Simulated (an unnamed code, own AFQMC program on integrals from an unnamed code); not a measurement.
# SiGeC+ (doublet): AFQMC on the coupled-cluster ladder, cc-pVDZ, part 2 of 2

unnamed code, Gaussian basis, and an in-house AFQMC program on its integrals; all values are calculated; cc-pVDZ, frozen cores. The steps go on from the part before.

## (9) CCSDT(Q) on UHF

in.yaml reads:

```yaml
crystal:
  periodic: [false, false, false]
  atoms:
    - {symbol: C, position_ang: [0.000000, 0.000000, 0.027600]}
    - {symbol: Ge, position_ang: [0.000000, 0.000000, -1.740100]}
    - {symbol: Si, position_ang: [0.000000, 0.000000, 1.712500]}
basis:
  gaussian: {orbitals: cc-pVDZ}
total_charge: 1
magnetization: {spin_polarized: true, initial_magnetization: 1}
correlation: {method: ccsdt_q, electrons: outside_noble_gas}
```

The run is started by

```
$ dft run in.yaml --threads 1 --pin off --events-out ev --progress --plain --max-ram 1382MiB
```

Standard output (excerpt; [...] marks lines left out):

```text
Functional definition: HF
  name "HF"
  cite "Fock, Z. Phys. 61, 126 (1930) doi:10.1007/BF01340294"
  parent pbe
[...]
1119 factors; integrals over basis functions are off by at most 1.5e-7 eV
[...]
mean field -65355.41134185 eV, -2401.7670673240 hartree, gradient 2.9e-6 eV, S^2 0.760282; 19 other end points of the search recorded, 0 dependent functions left out
determinant -65355.41134185 eV, -2401.7670673240 hartree, with singles and doubles -65362.29056994 eV, -2402.0198742936 hartree
determinant -65354.26114324 eV, -2401.7247983047 hartree, with singles and doubles -65361.73500233 eV, -2401.9994575603 hartree
determinant -65352.68549858 eV, -2401.6668944317 hartree, with singles and doubles -65358.93070020 eV, -2401.8964013581 hartree
determinant -65352.48010943 eV, -2401.6593465195 hartree, with singles and doubles -65359.25349403 eV, -2401.9082638124 hartree
[...]
determinant -65352.26224273 eV, -2401.6513400658 hartree, with singles and doubles -65358.84499655 eV, -2401.8932518071 hartree
determinant -65352.16462622 eV, -2401.6477527256 hartree, with singles and doubles -65359.17085265 eV, -2401.9052267975 hartree
determinant -65352.05135129 eV, -2401.6435899486 hartree, with singles and doubles -65358.93922253 eV, -2401.8967145477 hartree
20 core orbitals not correlated: weight in the atoms' cores, before any rotation towards them, 0.998 or more for the frozen orbitals, at most 0.001 for the correlated occupied ones
reference -65355.41134185 eV, -2401.7670673240 hartree; 6, 5 occupied and 33, 34 virtual orbitals, 1119 factors
second order -5.88238824 eV of doubles, -0.00000000 eV of singles
cycle   1  -6.49074048 eV  change   -6.1e-1 eV  update   1.1e-1
[...]
cycle  19  -7.22194379 eV  change    3.2e-7 eV  update   1.2e-6
perturbative correction -0.02804336 eV, -0.0010305746 hartree
Total energy: -65362.66132900 eV, -2402.0334994378 hartree
```

It took 70 s on 1 thread of Intel Xeon at 2.60GHz (Ice Lake), shared host; peak memory 0.44 GiB.

From the report: ⟨S²⟩ of the determinant 0.760 (pure doublet: 0.75); correlation -7.2500 eV; T1 0.021; largest double amplitude 0.08.

## (10) Phaseless AFQMC, CISD trial on UHF

It reads the integrals that the CCSD(T) run on this determinant wrote.

The run is started by

```
$ afqmc ham --method phaseless --trial cisd --walkers 60 --populations 1 --least-time 40 --time-step 0.005 --steps-per-block 50 --equilibration-blocks 28 --max-blocks 300 --target-error 0.0004 --factor-cut 1e-05 --start spin_pure --seed 6994 --release-times 0.24,0.51,0.99,1.62,2.4 --release-step 0.03 --release-every 4 --taylor-order 6
```

Standard output:

```text
orbitals 39  electrons 6 5  factors 301 of 647
reference energy -2401.76706259 Eh
CCSD correlation -0.25280824 Eh in 12 cycles, weight of the determinant in the CISD state 0.8390
energy of the start -2402.019577 Eh
 block  time / (1/Eh)  mean weight  energy / Eh
     1     0.250  1.0021  -2402.015069
     2     0.500  0.9987  -2402.016555
     3     0.750  1.0002  -2402.020228
     4     1.000  0.9999  -2402.021739
     5     1.250  0.9992  -2402.025046
     6     1.500  1.0012  -2402.026043
     7     1.750  0.9987  -2402.031463
     8     2.000  1.0002  -2402.032644
     9     2.250  1.0000  -2402.025792
    10     2.500  0.9998  -2402.025264
    17     4.250  1.0001  -2402.028712
    25     6.250  0.9995  -2402.049683
    33     8.250  0.9996  -2402.032952
    41    10.250  1.0013  -2402.050701
    49    12.250  1.0005  -2402.037922
    57    14.250  1.0001  -2402.031357
    65    16.250  0.9978  -2402.028195
    73    18.250  0.9992  -2402.032381
    81    20.250  1.0032  -2402.030076
    89    22.250  0.9991  -2402.030787
    97    24.250  1.0010  -2402.037459
   105    26.250  0.9998  -2402.032162
   113    28.250  0.9995  -2402.028218
   121    30.250  1.0022  -2402.037835
   129    32.250  0.9985  -2402.029836
   137    34.250  0.9973  -2402.027348
   145    36.250  0.9976  -2402.028550
   153    38.250  1.0019  -2402.026866
   161    40.250  0.9998  -2402.027767
   169    42.250  0.9990  -2402.046731
   177    44.250  1.0012  -2402.037783
   185    46.250  1.0004  -2402.032002
   193    48.250  0.9989  -2402.031165
   201    50.250  1.0005  -2402.024213
   209    52.250  1.0002  -2402.020384
   217    54.250  1.0009  -2402.021404
   225    56.250  0.9972  -2402.037077
   233    58.250  0.9989  -2402.031567
   241    60.250  1.0018  -2402.036028
   249    62.250  1.0032  -2402.049968
   257    64.250  0.9986  -2402.032434
   265    66.250  1.0037  -2402.035626
   273    68.250  1.0016  -2402.033105
   281    70.250  0.9988  -2402.030701
   289    72.250  0.9983  -2402.032317
   297    74.250  0.9990  -2402.033200
   305    76.250  1.0001  -2402.027660
   313    78.250  1.0009  -2402.034111
   321    80.250  0.9993  -2402.035154
blocks merged  error / Eh  count
     1  0.000395  300
     2  0.000510  150
     4  0.000630  75
     8  0.000731  37
    16  0.000841  18
    32  0.000927  9
released: time / (1/Eh)  energy / Eh  error  mean overlap
  0.24  -2402.032223  0.000806  1.0024
  0.51  -2402.033317  0.000657  0.9964
  0.99  -2402.032988  0.000546  1.0009
  1.62  -2402.033284  0.000856  0.9943
  2.40  -2402.034152  0.000892  0.9636
energy -2402.032205 +/- 0.000841 Eh
```

Hardware: 1 thread of Intel Xeon at 2.60GHz (Ice Lake), shared host.

Energy -65362.6261 ± 0.0229 eV. Caveats: constraint bias not in the error; error above the target.

## (11) Phaseless AFQMC, single-determinant trial on UHF

It reads the integrals that the CCSD(T) run on this determinant wrote.

The run is started by

```
$ afqmc ham --method phaseless --trial hf --walkers 120 --populations 1 --least-time 40 --time-step 0.005 --steps-per-block 20 --equilibration-blocks 112 --max-blocks 600 --target-error 0.0012000000000000001 --factor-cut 1e-05 --start spin_pure --seed 4826 --taylor-order 6
```

Standard output:

```text
orbitals 39  electrons 6 5  factors 301 of 647
reference energy -2401.76706259 Eh
CCSD correlation -0.25280824 Eh in 12 cycles, weight of the determinant in the CISD state 0.8390
energy of the start -2401.767245 Eh
 block  time / (1/Eh)  mean weight  energy / Eh
     1     0.100  1.0006  -2401.810429
     2     0.200  1.0009  -2401.841000
     3     0.300  1.0016  -2401.873341
     4     0.400  1.0004  -2401.890576
     5     0.500  1.0017  -2401.898870
     6     0.600  1.0022  -2401.912228
     7     0.700  0.9997  -2401.928787
     8     0.800  1.0003  -2401.938980
     9     0.900  1.0017  -2401.956069
    10     1.000  1.0000  -2401.972648
    18     1.800  0.9986  -2401.993348
    35     3.500  0.9997  -2402.001071
    52     5.200  0.9987  -2402.004801
    69     6.900  1.0003  -2402.035325
    86     8.600  1.0010  -2401.994153
   103    10.300  1.0009  -2401.989231
   120    12.000  0.9997  -2402.023582
   137    13.700  1.0003  -2402.059906
   154    15.400  0.9994  -2402.028088
   171    17.100  0.9999  -2402.067684
   188    18.800  1.0005  -2402.014780
   205    20.500  0.9997  -2402.034101
   222    22.200  0.9997  -2402.015853
   239    23.900  1.0022  -2402.048793
   256    25.600  1.0008  -2402.083681
   273    27.300  1.0010  -2402.039110
   290    29.000  0.9996  -2402.020484
   307    30.700  0.9993  -2402.007371
   324    32.400  0.9999  -2401.999108
   341    34.100  1.0031  -2402.044367
   358    35.800  0.9986  -2402.007012
   375    37.500  1.0007  -2402.058763
   392    39.200  0.9968  -2401.996517
   409    40.900  0.9985  -2402.042348
   426    42.600  1.0006  -2402.045812
   443    44.300  1.0008  -2402.029111
   460    46.000  0.9967  -2401.974782
   477    47.700  1.0014  -2402.024178
   494    49.400  1.0009  -2402.016995
   511    51.100  1.0018  -2402.033909
   528    52.800  0.9997  -2402.056212
   545    54.500  0.9997  -2402.016828
   562    56.200  0.9947  -2402.013553
   579    57.900  1.0016  -2402.040515
   596    59.600  1.0009  -2402.021564
   613    61.300  1.0009  -2402.044463
   630    63.000  0.9991  -2402.059858
   647    64.700  1.0015  -2402.073467
   664    66.400  1.0004  -2402.035182
   681    68.100  1.0014  -2402.054022
   698    69.800  0.9993  -2402.032045
blocks merged  error / Eh  count
     1  0.000833  600
     2  0.001115  300
     4  0.001468  150
     8  0.001899  75
    16  0.002321  37
    32  0.002583  18
    64  0.002660  9
energy -2402.031652 +/- 0.002583 Eh
```

Energy -65362.6111 ± 0.0703 eV. Caveats: constraint bias not in the error; error above the target.

## (12) Free-projection AFQMC, CISD trial on UHF

It reads the integrals that the CCSD(T) run on this determinant wrote.

The run is started by

```
$ afqmc ham --method free --trial cisd --walkers 60 --time-step 0.03 --max-blocks 80 --target-error 0.0004 --factor-cut 1e-05 --seed 7 --times 0,0.21,0.42,0.81,1.2,1.8,2.4,3 --taylor-order 8
```

Standard output:

```text
orbitals 39  electrons 6 5  factors 301 of 647
reference energy -2401.76706259 Eh
CCSD correlation -0.25280824 Eh in 12 cycles, weight of the determinant in the CISD state 0.8390
repeat  energy at the last time / Eh  error
    10  -2402.030841  0.001550
    20  -2402.031777  0.001620
    30  -2402.032853  0.001317
    40  -2402.032666  0.001090
    50  -2402.033141  0.000981
    60  -2402.033520  0.000907
    70  -2402.033589  0.000792
    80  -2402.033430  0.000702
time / (1/Eh)  energy / Eh  error  mean overlap
  0.00  -2402.019566  0.000183  1.1921
  0.21  -2402.024216  0.000228  1.1970
  0.42  -2402.026983  0.000284  1.1936
  0.81  -2402.029644  0.000339  1.1887
  1.20  -2402.031075  0.000393  1.1889
  1.80  -2402.032460  0.000439  1.1758
  2.40  -2402.032401  0.000509  1.2052
  3.00  -2402.033430  0.000702  1.2016
energy -2402.033430 +/- 0.000702 Eh
```

Energy -65362.6594 ± 0.0191 eV. Caveats: remainder of the start not in the error; error above the target.

## (13) All levels side by side

On the UHF determinant, counted from CCSDT(Q) (a yardstick, not exact):

```
                                                             level  energy (eV)  from CCSDT(Q) (kcal/mol)  statistical error (kcal/mol)
                                                                HF  -65355.4112                   +167.19                                       
                                                               MP2  -65361.2936                    +31.54                                       
                                                              CCSD  -65362.2905                     +8.55                                       
                                                           CCSD(T)  -65362.5904                     +1.64                                       
                                                          CCSDT(Q)  -65362.6613                      0.00                                       
               Phaseless AFQMC, CISD trial, step 0.005, 60 walkers  -65362.6261                     +0.81                          0.53
Phaseless AFQMC, single-determinant trial, step 0.005, 120 walkers  -65362.6111                     +1.16                          1.62
          Free-projection AFQMC, CISD trial, step 0.03, 60 walkers  -65362.6594                     +0.04                          0.44
```

The functionals' totals stand on their own zeros and serve differences with other points: PBE -65406.477 eV; r2SCAN -65418.292 eV; PBE0 -65408.326 eV; B3LYP -65421.964 eV; wB97M-V -65416.604 eV; B2PLYP -65404.544 eV.

## (14) Results

What follows sums up all 2 parts.

| quantity | value |
| --- | --- |
| CCSD(T) on UHF from CCSDT(Q) | +1.64 kcal/mol |
| Phaseless AFQMC, CISD trial on UHF from CCSDT(Q) | +0.81 ± 0.53 kcal/mol |
| Phaseless AFQMC, single-determinant trial on UHF from CCSDT(Q) | +1.16 ± 1.62 kcal/mol |
| Free-projection AFQMC, CISD trial on UHF from CCSDT(Q) | +0.04 ± 0.44 kcal/mol |

On UHF the phaseless walk with the CISD trial lies +0.81 kcal/mol from CCSDT(Q), within three error bars. Free projection has no constraint; at the last time it gives +0.04 ± 0.44 kcal/mol, and from a start that isn't spin pure other spins can mix in. Error bars are statistical and leave out the constraint, the time step and what remains of the start.
